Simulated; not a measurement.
# ZnO: symmetry broken, then relaxed, part 3 of 3

This session takes ZnO and sets out to break the symmetry and see whether a relaxation comes back.

DFT r2SCAN, scalar-relativistic, plane waves, PAW. The steps go on from the part before.

## Step 7: Single point of the disturbed structure

The input, input.yaml:

```yaml
crystal:
  lattice:
    - [3.2352006039, 0.0, 0.0]
    - [-1.6176003019, 2.8017659094, 0.0]
    - [0.0, 0.0, 5.2114160271]
  atoms:
    - { symbol: Zn, position: [0.2570236619, 0.6922086591, 0.0094291941] }
    - { symbol: Zn, position: [0.8955956811, 0.2567073562, 0.4766567113] }
    - { symbol: O, position: [0.2570236619, 0.6922086591, 0.3890570473] }
    - { symbol: O, position: [0.5903569952, 0.3588753257, 0.8890570473] }
basis:
  ecutwfc: 500
kpoints:
  mp_grid: { grid: [12, 12, 6] }
hamiltonian:
  xc: r2scan
scf:
  occupations: { method: gaussian, width: 0.05 }
output:
  forces: true
  stress: true
  eigenvalues: true
```

On the command line:

```console
dft run input.yaml --threads 2 --pin off --max-ram 5120MiB --backend cpu --events-out ev --progress --plain --runs-dir out
```

The log of the run, shortened:

```text
Warning: RAYON_NUM_THREADS=2 ignored (pool sized by the plan → 2); use --threads N
[...]
Pseudopotentials: kind: paw
Pseudopotential: Zn, paw, valence charge 12, recommended cutoff 500 eV (meta_gga), Zn.paw
Pseudopotential: O, paw, valence charge 6, recommended cutoff 500 eV (meta_gga), O.paw
Functional definition: r2SCAN
[...]
Crystal: 4 atoms, lattice volume = 47.238 Å³
[...]
  atom   1  Zn     0.04898507     0.24615987    -1.13179214
  atom   2  Zn   -10.17495683   -24.51824436     9.28702597
  atom   3  O      9.78894247    24.47253126    -8.05249835
  atom   4  O      0.33706560    -0.20038947    -0.10281535
[...]
--- Stress (GPa, compression-positive) ---
        8.600673      35.639334     -13.663689
       35.639331      93.724180     -39.803471
      -13.663687     -39.803468      14.784476
  P = ⅓ Tr σ = 39.0364 GPa (390.364 kbar)
--- Band table (eV; the first three rows and the last of 436) ---
[... band rows left out ...]
[...]
```

It took 69 s on 2 threads of Arm Neoverse V1, shared host; peak memory 0.86 GiB.

## Step 8: Relaxation of the disturbed structure

input.yaml: that of step 7 with these lines changed.

```diff
@@ -22 +22,6 @@
   eigenvalues: true
+relax:
+  adjacent_minimum: "off"
+  f_tol: 0.01
+  max_steps: 80
+  cell: { stress_tol: 0.1 }
```

On the command line:

```console
dft run input.yaml --threads 2 --pin off --max-ram 5120MiB --backend cpu --events-out ev --progress --plain --runs-dir out
```

The log of the run:

```text
Warning: RAYON_NUM_THREADS=2 ignored (pool sized by the plan → 2); use --threads N
[... 10 set-up lines as earlier in the session ...]
Crystal: 4 atoms, lattice volume = 47.238 Å³
Basis set: ecut = 500 eV, 1165 PW (Γ), exchange–correlation on 96×96×160 points (64 copies of the dense FFT grid, shifted against one another)
Bands: 22, of which v1, the nominal top of the filled ones, is band 18 counted from 1 (17 counted from 0)
[... 2 set-up lines as earlier in the session ...]
k-points: 436 of 864 (time reversal used)
[... 10 set-up lines as earlier in the session ...]
SCF iter   1: F=—  HF=-7784.718944 eV  |F-HF|=—  |Δ(HF+E_count)|=         —  Δρ=1.83e-2  dr2=8.40e-2  dr2_τ=2.04e-1  ethr=1.77e-3  ⟨swp⟩=5.4  Hψ=48678  notcnv=0
preconditioner: auto → Resta (q_TF=auto, 2.608 Å⁻¹)  ε∞=6.5  [insulator: Δε(μ)=1.421 eV  Ē_g=13.838 eV  σ=0.050 eV  W_gap=1.00  n_scr=22 (ndim 8)  ℏωp=32.4 eV  f_vac=0.000  D(μ)=0.00/eV (n_scr^D=0)  ε∞_Penn≈6.5]
SCF iter   2: F=—  HF=-7784.751654 eV  |F-HF|=—  |Δ(HF+E_count)|=   3.27e-2  Δρ=5.32e-3  dr2=1.07e-2  dr2_τ=7.71e-4  ethr=2.33e-4  ⟨swp⟩=2.3  Hψ=22882  notcnv=0
SCF iter   3: F=—  HF=-7784.750320 eV  |F-HF|=—  |Δ(HF+E_count)|=   1.33e-3  Δρ=4.59e-3  dr2=5.33e-3  dr2_τ=2.35e-4  ethr=2.98e-5  ⟨swp⟩=2.0  Hψ=18312  notcnv=0
SCF iter   4: F=—  HF=-7784.749666 eV  |F-HF|=—  |Δ(HF+E_count)|=   6.53e-4  Δρ=7.84e-4  dr2=2.79e-4  dr2_τ=3.92e-5  ethr=1.48e-5  ⟨swp⟩=2.2  Hψ=17244  notcnv=0
SCF iter   5: F=—  HF=-7784.749718 eV  |F-HF|=—  |Δ(HF+E_count)|=   5.11e-5  Δρ=4.00e-4  dr2=7.45e-5  dr2_τ=2.83e-6  ethr=7.74e-7  ⟨swp⟩=2.2  Hψ=15988  notcnv=0
SCF iter   6: F=—  HF=-7784.749739 eV  |F-HF|=—  |Δ(HF+E_count)|=   2.13e-5  Δρ=2.72e-4  dr2=2.47e-5  dr2_τ=9.71e-7  ethr=2.07e-7  ⟨swp⟩=2.0  Hψ=16568  notcnv=0
SCF iter   7: F=—  HF=-7784.749729 eV  |F-HF|=—  |Δ(HF+E_count)|=   9.59e-6  Δρ=6.14e-5  dr2=2.07e-6  dr2_τ=1.43e-7  ethr=6.86e-8  ⟨swp⟩=2.0  Hψ=16568  notcnv=0
SCF iter   8: F=—  HF=-7784.749730 eV  |F-HF|=—  |Δ(HF+E_count)|=   7.97e-7  Δρ=3.86e-5  dr2=8.96e-7  dr2_τ=8.48e-8  ethr=5.75e-9  ⟨swp⟩=2.0  Hψ=17439  notcnv=0
SCF iter   9: F=—  HF=-7784.749730 eV  |F-HF|=—  |Δ(HF+E_count)|=   4.27e-8  Δρ=1.31e-5  dr2=1.16e-7  dr2_τ=4.66e-9  ethr=2.49e-9  ⟨swp⟩=3.0  Hψ=17427  notcnv=0
SCF iter  10: F=-7784.749730 eV  HF=-7784.749730 eV  |F-HF|=2.35e-8  |Δ(HF+E_count)|=   1.39e-8  Δρ=9.35e-6  dr2=2.89e-8  dr2_τ=4.48e-9  ethr=2.78e-10  ⟨swp⟩=4.2  Hψ=35121  notcnv=0
SCF 1 converged in 10 iterations: F = -7784.749730 eV  dr2 = 2.89e-8
relax step   1: F+E_penalty+E_count = -7784.74973003 eV  Δ(F+E_penalty+E_count) = +0.000e0 eV  max|allowed force component| = 2.452e1 eV/Å  Δτ_max = 0.0000 Å  P = +39.036 GPa  Ω = 47.238 Å³  (10 SCF iters, dr2 threshold 1.00e-7 eV, accepted)
Crystal: 4 atoms, lattice volume = 47.234 Å³
Basis set: ecut = 500 eV, 1185 PW (Γ), exchange–correlation on 96×96×160 points (64 copies of the dense FFT grid, shifted against one another)
[... 2 set-up lines as earlier in the session ...]
iter 1 solved again at ethr=7.88e-4 eV; its pass at ethr=3.10e-3 eV (dr2=2.84e-1 eV) is discarded
SCF iter   1: F=—  HF=-7787.806507 eV  |F-HF|=—  |Δ(HF+E_count)|=         —  Δρ=3.12e-2  dr2=2.83e-1  dr2_τ=6.22e-1  ethr=7.88e-4  ⟨swp⟩=1.3  Hψ=65311  notcnv=0
preconditioner: auto → Resta (q_TF=auto, 2.608 Å⁻¹)  ε∞=6.8  [insulator: Δε(μ)=1.247 eV  Ē_g=13.497 eV  σ=0.050 eV  W_gap=1.00  n_scr=22 (ndim 8)  ℏωp=32.4 eV  f_vac=0.006  D(μ)=0.00/eV (n_scr^D=0)  ε∞_Penn≈6.8]
SCF iter   2: F=—  HF=-7787.890918 eV  |F-HF|=—  |Δ(HF+E_count)|=   8.44e-2  Δρ=1.20e-2  dr2=3.40e-2  dr2_τ=3.51e-3  ethr=7.87e-4  ⟨swp⟩=3.1  Hψ=20290  notcnv=0
SCF iter   3: F=—  HF=-7787.883301 eV  |F-HF|=—  |Δ(HF+E_count)|=   7.62e-3  Δρ=5.09e-3  dr2=9.28e-3  dr2_τ=5.22e-4  ethr=9.44e-5  ⟨swp⟩=2.9  Hψ=22818  notcnv=0
SCF iter   4: F=—  HF=-7787.882374 eV  |F-HF|=—  |Δ(HF+E_count)|=   9.27e-4  Δρ=1.86e-3  dr2=1.18e-3  dr2_τ=4.89e-5  ethr=2.58e-5  ⟨swp⟩=2.5  Hψ=18617  notcnv=0
SCF iter   5: F=—  HF=-7787.882540 eV  |F-HF|=—  |Δ(HF+E_count)|=   1.66e-4  Δρ=6.99e-4  dr2=4.18e-4  dr2_τ=1.00e-5  ethr=3.29e-6  ⟨swp⟩=2.0  Hψ=17132  notcnv=0
SCF iter   6: F=—  HF=-7787.882547 eV  |F-HF|=—  |Δ(HF+E_count)|=   7.04e-6  Δρ=2.13e-4  dr2=2.93e-5  dr2_τ=1.41e-6  ethr=1.16e-6  ⟨swp⟩=2.2  Hψ=16981  notcnv=0
SCF iter   7: F=—  HF=-7787.882548 eV  |F-HF|=—  |Δ(HF+E_count)|=   9.70e-7  Δρ=1.02e-4  dr2=6.01e-6  dr2_τ=2.55e-7  ethr=8.14e-8  ⟨swp⟩=2.0  Hψ=17165  notcnv=0
SCF iter   8: F=—  HF=-7787.882547 eV  |F-HF|=—  |Δ(HF+E_count)|=   1.64e-7  Δρ=6.64e-5  dr2=1.87e-6  dr2_τ=2.01e-7  ethr=1.67e-8  ⟨swp⟩=2.0  Hψ=17006  notcnv=0
SCF iter   9: F=-7787.882547 eV  HF=-7787.882547 eV  |F-HF|=1.72e-7  |Δ(HF+E_count)|=   5.00e-7  Δρ=2.32e-5  dr2=1.87e-7  dr2_τ=1.61e-8  ethr=1.11e-9  ⟨swp⟩=5.4  Hψ=59944  notcnv=0
SCF 2 converged in 9 iterations: F = -7787.882547 eV  dr2 = 1.87e-7
relax step   2: F+E_penalty+E_count = -7787.88254679 eV  Δ(F+E_penalty+E_count) = -3.133e0 eV  max|allowed force component| = 9.317e0 eV/Å  Δτ_max = 0.1186 Å  P = +14.203 GPa  Ω = 47.234 Å³  energy of the carried Pulay correction = +2.866e-6 eV  (9 SCF iters, dr2 threshold 4.00e-7 eV, accepted)
Crystal: 4 atoms, lattice volume = 46.789 Å³
iter 1 solved again at ethr=7.96e-4 eV; its pass at ethr=3.10e-3 eV (dr2=2.87e-1 eV) is discarded
SCF iter   1: F=—  HF=-7788.889568 eV  |F-HF|=—  |Δ(HF+E_count)|=         —  Δρ=3.41e-2  dr2=2.82e-1  dr2_τ=1.08e0  ethr=7.96e-4  ⟨swp⟩=1.3  Hψ=67763  notcnv=0
preconditioner: auto → Resta (q_TF=auto, 2.612 Å⁻¹)  ε∞=6.8  [insulator: Δε(μ)=1.330 eV  Ē_g=13.535 eV  σ=0.050 eV  W_gap=1.00  n_scr=20 (ndim 8)  ℏωp=32.6 eV  f_vac=0.013  D(μ)=0.00/eV (n_scr^D=0)  ε∞_Penn≈6.8]
SCF iter   2: F=—  HF=-7789.020713 eV  |F-HF|=—  |Δ(HF+E_count)|=   1.31e-1  Δρ=1.47e-2  dr2=4.37e-2  dr2_τ=2.52e-3  ethr=7.82e-4  ⟨swp⟩=3.9  Hψ=24673  notcnv=0
SCF iter   3: F=—  HF=-7789.016737 eV  |F-HF|=—  |Δ(HF+E_count)|=   3.98e-3  Δρ=5.85e-3  dr2=1.00e-2  dr2_τ=4.71e-4  ethr=1.21e-4  ⟨swp⟩=3.6  Hψ=26522  notcnv=0
SCF iter   4: F=—  HF=-7789.015789 eV  |F-HF|=—  |Δ(HF+E_count)|=   9.48e-4  Δρ=1.67e-3  dr2=1.17e-3  dr2_τ=4.31e-5  ethr=2.78e-5  ⟨swp⟩=3.5  Hψ=26412  notcnv=0
SCF iter   5: F=—  HF=-7789.016491 eV  |F-HF|=—  |Δ(HF+E_count)|=   7.02e-4  Δρ=6.50e-4  dr2=3.27e-4  dr2_τ=2.05e-5  ethr=3.26e-6  ⟨swp⟩=2.0  Hψ=17984  notcnv=0
SCF iter   6: F=—  HF=-7789.016472 eV  |F-HF|=—  |Δ(HF+E_count)|=   1.91e-5  Δρ=2.86e-4  dr2=3.43e-5  dr2_τ=3.10e-6  ethr=9.08e-7  ⟨swp⟩=2.3  Hψ=17180  notcnv=0
SCF iter   7: F=—  HF=-7789.016475 eV  |F-HF|=—  |Δ(HF+E_count)|=   3.37e-6  Δρ=1.22e-4  dr2=8.72e-6  dr2_τ=6.06e-7  ethr=9.52e-8  ⟨swp⟩=2.2  Hψ=19309  notcnv=0
SCF iter   8: F=—  HF=-7789.016476 eV  |F-HF|=—  |Δ(HF+E_count)|=   6.09e-7  Δρ=7.15e-5  dr2=2.08e-6  dr2_τ=2.02e-7  ethr=2.42e-8  ⟨swp⟩=2.6  Hψ=17435  notcnv=0
SCF iter   9: F=—  HF=-7789.016476 eV  |F-HF|=—  |Δ(HF+E_count)|=   3.20e-7  Δρ=3.55e-5  dr2=5.58e-7  dr2_τ=7.34e-8  ethr=5.77e-9  ⟨swp⟩=2.0  Hψ=17137  notcnv=0
SCF iter  10: F=-7789.016475 eV  HF=-7789.016475 eV  |F-HF|=5.71e-9  |Δ(HF+E_count)|=   1.13e-7  Δρ=8.17e-6  dr2=3.70e-8  dr2_τ=1.06e-9  ethr=1.11e-9  ⟨swp⟩=8.1  Hψ=58438  notcnv=0
SCF 3 converged in 10 iterations: F = -7789.016475 eV  dr2 = 3.70e-8
relax step   3: F+E_penalty+E_count = -7789.01647546 eV  Δ(F+E_penalty+E_count) = -1.134e0 eV  max|allowed force component| = 2.831e0 eV/Å  Δτ_max = 0.1975 Å  P = +5.772 GPa  Ω = 46.789 Å³  energy of the carried Pulay correction = +3.557e-4 eV  (10 SCF iters, dr2 threshold 4.00e-7 eV, accepted)
[... 14 lines left out ...]
relax step   4: F+E_penalty+E_count = -7789.36745950 eV  Δ(F+E_penalty+E_count) = -3.510e-1 eV  max|allowed force component| = 1.201e0 eV/Å  Δτ_max = 0.2000 Å  P = +2.009 GPa  Ω = 46.901 Å³  energy of the carried Pulay correction = +2.665e-4 eV  (9 SCF iters, dr2 threshold 4.00e-7 eV, accepted)
[... 13 lines left out ...]
relax step   5: F+E_penalty+E_count = -7789.63512550 eV  Δ(F+E_penalty+E_count) = -2.677e-1 eV  max|allowed force component| = 6.122e-1 eV/Å  Δτ_max = 0.1952 Å  P = -1.221 GPa  Ω = 47.112 Å³  energy of the carried Pulay correction = +9.932e-5 eV  (9 SCF iters, dr2 threshold 4.00e-7 eV, accepted)
[... 14 lines left out ...]
relax step   6: F+E_penalty+E_count = -7789.81318530 eV  Δ(F+E_penalty+E_count) = -1.781e-1 eV  max|allowed force component| = 2.009e-1 eV/Å  Δτ_max = 0.2000 Å  P = -0.974 GPa  Ω = 47.413 Å³  energy of the carried Pulay correction = -1.376e-4 eV  (9 SCF iters, dr2 threshold 4.00e-7 eV, accepted)
[... 11 lines left out ...]
relax step   7: F+E_penalty+E_count = -7789.85253646 eV  Δ(F+E_penalty+E_count) = -3.935e-2 eV  max|allowed force component| = 6.021e-3 eV/Å  Δτ_max = 0.0362 Å  P = -0.104 GPa  Ω = 47.276 Å³  energy of the carried Pulay correction = -3.014e-5 eV  (7 SCF iters, dr2 threshold 4.00e-7 eV, accepted)
[... 9 lines left out ...]
relax step   8: F+E_penalty+E_count = -7789.85294839 eV  Δ(F+E_penalty+E_count) = -4.119e-4 eV  max|allowed force component| = 5.832e-4 eV/Å  Δτ_max = 0.0052 Å  P = +0.007 GPa  Ω = 47.243 Å³  energy of the carried Pulay correction = -4.011e-6 eV  (5 SCF iters, dr2 threshold 4.00e-7 eV, accepted)
[... 1 set-up line as earlier in the session ...]
iter 1 solved again at ethr=1.61e-7 eV; its pass at ethr=3.10e-3 eV (dr2=5.81e-5 eV) is discarded
SCF iter   1: F=—  HF=-7789.852951 eV  |F-HF|=—  |Δ(HF+E_count)|=         —  Δρ=2.72e-5  dr2=2.19e-7  dr2_τ=8.82e-9  ethr=1.61e-7  ⟨swp⟩=3.0  Hψ=69423  notcnv=0
preconditioner: auto → Resta (q_TF=auto, 2.607 Å⁻¹)  ε∞=6.8  [insulator: Δε(μ)=1.237 eV  Ē_g=13.504 eV  σ=0.050 eV  W_gap=1.00  n_scr=22 (ndim 8)  ℏωp=32.4 eV  f_vac=0.036  D(μ)=0.00/eV (n_scr^D=0)  ε∞_Penn≈6.8]
SCF iter   2: F=—  HF=-7789.852950 eV  |F-HF|=—  |Δ(HF+E_count)|=   1.11e-7  Δρ=1.63e-5  dr2=8.76e-8  dr2_τ=3.90e-9  ethr=6.07e-10  ⟨swp⟩=2.0  Hψ=16724  notcnv=0
SCF iter   3: F=—  HF=-7789.852950 eV  |F-HF|=—  |Δ(HF+E_count)|=   3.78e-8  Δρ=9.53e-6  dr2=3.52e-8  dr2_τ=1.44e-9  ethr=2.43e-10  ⟨swp⟩=2.8  Hψ=17237  notcnv=0
SCF iter   4: F=—  HF=-7789.852951 eV  |F-HF|=—  |Δ(HF+E_count)|=   3.04e-8  Δρ=1.40e-6  dr2=7.09e-10  dr2_τ=3.06e-11  ethr=9.77e-11  ⟨swp⟩=2.0  Hψ=17200  notcnv=0
SCF iter   5: F=-7789.852951 eV  HF=-7789.852951 eV  |F-HF|=7.91e-11  |Δ(HF+E_count)|=  2.04e-10  Δρ=5.63e-7  dr2=9.80e-11  dr2_τ=1.87e-11  ethr=1.00e-12  ⟨swp⟩=4.7  Hψ=36845  notcnv=0
SCF 9 converged in 5 iterations: F = -7789.852951 eV  dr2 = 9.80e-11
relax step   9: F+E_penalty+E_count = -7789.85295052 eV  Δ(F+E_penalty+E_count) = -2.132e-6 eV  max|allowed force component| = 5.819e-4 eV/Å  Δτ_max = 0.0000 Å  P = -0.017 GPa  Ω = 47.243 Å³  stress off target by 3.50e-2 GPa  SCF on the basis re-selected at this cell (its energy is not comparable with the rows above)  (5 SCF iters)
basis re-selected at this cell: Δ(F+E_penalty+E_count) = -2.132e-6 eV, ΔP = -0.024 GPa vs the last step (what re-selecting the basis moved, of the pressure what is left beyond the Pulay correction that the steps carried, after the strain that the cell walked since its last selection, with what the two solves' SCF thresholds leave and, on support functions, any second-order correction that the steps lacked; it is no measure of the basis error at this ecutwfc). This SCF's stress stands 3.50e-2 GPa from its target on what of the cell is left free (relax.cell.stress_tol is 1.00e-1 GPa) and its largest allowed force component is 5.82e-4 eV/Å (relax.f_tol is 1.00e-2 eV/Å): within both
SCF converged after 5 iterations
Free energy (F): -7789.852951 eV
Harris-Foulkes:  -7789.852951 eV  (|F-HF|=7.91e-11)
Internal energy: -7789.852951 eV  (E = F + TS)
E sigma→0 (E₀):  -7789.852951 eV
Fermi energy:    7.586899 eV
--- Per-component energies (eV) ---
  E_band       = 49.610212
  E_kinetic    = 612.809409
  E_local      = -4006.090805  (includes V_loc(G=0)·N_el)
  E_nonlocal   = 1342.599193
  E_hartree    = 1653.242811
  E_xc         = -392.760188
  E_vxc        = -315.761913  (∫ρ·V_xc dr)
  E_paw        = -4029.069394  (= ΣΔE_a)
  E_vpaw       = -909.580491  (= ΣTr[D̂ρ^β])
  E_aug_tail   = 0.001863  (compensation charges beyond the density's cutoff)
  E_vtau       = 19.147062  (kinetic-family band-sum trace: ∫τ·v_τ [+ j·A + Jᵃ·Aᵃ] dr)
  E_ewald      = -2970.156721
  E_core_change = -0.429119  (= ΣΔE_core)
  E_smearing   = -0.000000  (= −TS)
  E_closure    = -0.000000  (closes the sum)
  Σ components = -7789.852951   (vs F -7789.852951, Δ=0.00e0)
--- Forces (eV/Å), atoms counted from 1 ---
  atom   1  Zn     0.00040044    -0.00019963     0.00037379
  atom   2  Zn    -0.00025201     0.00000940     0.00054263
  atom   3  O      0.00043355    -0.00020594    -0.00041702
  atom   4  O     -0.00058185     0.00039577    -0.00045050
  max |Σ_I F_I| component: 4.89e-5 eV/Å
--- Stress (GPa, compression-positive) ---
       -0.007906      -0.012071       0.000168
       -0.012071      -0.029596      -0.000019
        0.000168      -0.000019      -0.012549
  P = ⅓ Tr σ = -0.0167 GPa (-0.167 kbar)
--- Band table (eV; the first three rows and the last of 436) ---
  k-point 0: bands = ["-12.1587", "-11.4595", "1.1118", "1.1130", "1.1687", "1.2380", "1.3186", "1.3198", "2.3794", "2.3796", "2.5873", "2.5875", "2.8623", "6.1510", "6.1535", "6.8714", "6.9668", "6.9679", "8.2050", "12.8547", "15.7993", "20.7310"]
  k-point 1: bands = ["-12.1141", "-11.5087", "1.1180", "1.1197", "1.1201", "1.1209", "1.2980", "1.2992", "2.3982", "2.3984", "2.5792", "2.5793", "3.1800", "6.2069", "6.2093", "6.3708", "6.9136", "6.9148", "8.7974", "12.5819", "16.0423", "20.7321"]
  k-point 2: bands = ["-11.9906", "-11.6412", "0.9626", "1.0121", "1.1454", "1.1466", "1.2474", "1.2486", "2.4465", "2.4467", "2.5519", "2.5519", "3.8869", "5.5615", "6.3588", "6.3610", "6.7671", "6.7685", "9.8293", "11.8734", "16.7237", "19.2783"]
  k-point 435: bands = ["-11.3790", "-11.3790", "0.7396", "0.7397", "1.6258", "1.6258", "1.7032", "1.7032", "2.5749", "2.5749", "2.6615", "2.6615", "3.1619", "3.1619", "5.4135", "5.4136", "5.5578", "5.5579", "13.2411", "13.2411", "16.1509", "16.1510"]
--- Relaxed structure (8 steps of the walk, 8 accepted, 1 SCFs on fresh bases) ---
  F+E_penalty+E_count = -7789.85295052 eV   max|allowed force component| = 5.819e-4 eV/Å   (the final SCF, on the basis selected at the relaxed cell)
  cell:  # Å, volume = 47.2428 Å³
    - [3.2349153486107944, 0.0005961162227270087, 5.866026120790654e-6]
    - [-1.6169414224628966, 2.8020730147483377, -1.6686636871384134e-5]
    - [9.449275727886387e-6, -2.5582385494551597e-5, 5.211311663305782]
  atoms:
    - { symbol: Zn, position: [0.3333125030962461, 0.6666868618982543, 0.0012201016122250312] }
    - { symbol: Zn, position: [0.666687075637403, 0.33331979751865853, 0.5012181861596386] }
    - { symbol: O, position: [0.3332863939892037, 0.6667566689621571, 0.380880848175631] }
    - { symbol: O, position: [0.6667140273771471, 0.3332366717209298, 0.8808808640525051] }
```

Wall time 11 min (2 threads of Arm Neoverse V1, shared host); peak memory 0.92 GiB.

Step by step:

```csv
step,E - E(step 1) (eV/cell),largest force component (eV/Å),pressure (GPa),volume (Å³)
1,0.0000,24.5183,39.04,47.24
2,-3.1328,9.3169,14.20,47.23
3,-4.2667,2.8308,5.77,46.79
4,-4.6177,1.2010,2.01,46.90
5,-4.8854,0.6122,-1.22,47.11
6,-5.0635,0.2009,-0.97,47.41
7,-5.1028,0.0060,-0.10,47.28
8,-5.1032,0.0006,0.01,47.24
9,-5.1032,0.0006,-0.02,47.24
```

Step 1 is the start. Step 9 repeats the geometry before it on a plane-wave basis chosen anew for that cell, so its energy need not be comparable with the rows above.

|  | before | after | change |
| --- | --- | --- | --- |
| a (Å) | 3.235 | 3.235 | 0.0 % |
| b (Å) | 3.235 | 3.235 | 0.0 % |
| c (Å) | 5.211 | 5.211 | 0.0 % |
| γ (°) | 120.00 | 119.98 | 0.0 % |
| volume (Å³/atom) | 11.81 | 11.81 | 0.0 % |
| shortest distance (Å) | 1.383 | 1.970 | +42.4 % |
| space group (0.01 Å) | P1 | P6_3mc | changed |

## Step 9: Results

The summary covers parts 1 to 3. Changes of volume or cell count from the first structure of part 1.

| quantity | value |
| --- | --- |
| cost of the disturbance (symmetry broken, then relaxed, step 3) | 165.1 meV/atom |
| end of the relaxation, from the reference (symmetry broken, then relaxed, step 3) | +0.0 meV/atom |
| final space group (symmetry broken, then relaxed, step 3) | P6_3mc (tolerance 0.05 Å; reference P6_3mc) |
| volume change (symmetry broken, then relaxed, step 3) | +0.03 % |
| cost of the disturbance (symmetry broken, then relaxed, step 6) | 1275.8 meV/atom |
| end of the relaxation, from the reference (symmetry broken, then relaxed, step 6) | +0.0 meV/atom |
| final space group (symmetry broken, then relaxed, step 6) | P6_3mc (tolerance 0.05 Å; reference P6_3mc) |
| volume change (symmetry broken, then relaxed, step 6) | +0.01 % |

**Reading.** Symmetry broken, then relaxed, step 3: it comes back to the reference (within 1.5 meV/atom), so the structure resists this disturbance. Symmetry broken, then relaxed, step 6: the relaxation returns to the undisturbed structure, within 1.5 meV/atom: a sign of a true local minimum against this disturbance. Where forces pass 15 eV/Å atoms stand far too close, the PAW spheres overlap strongly and those numbers are rough.
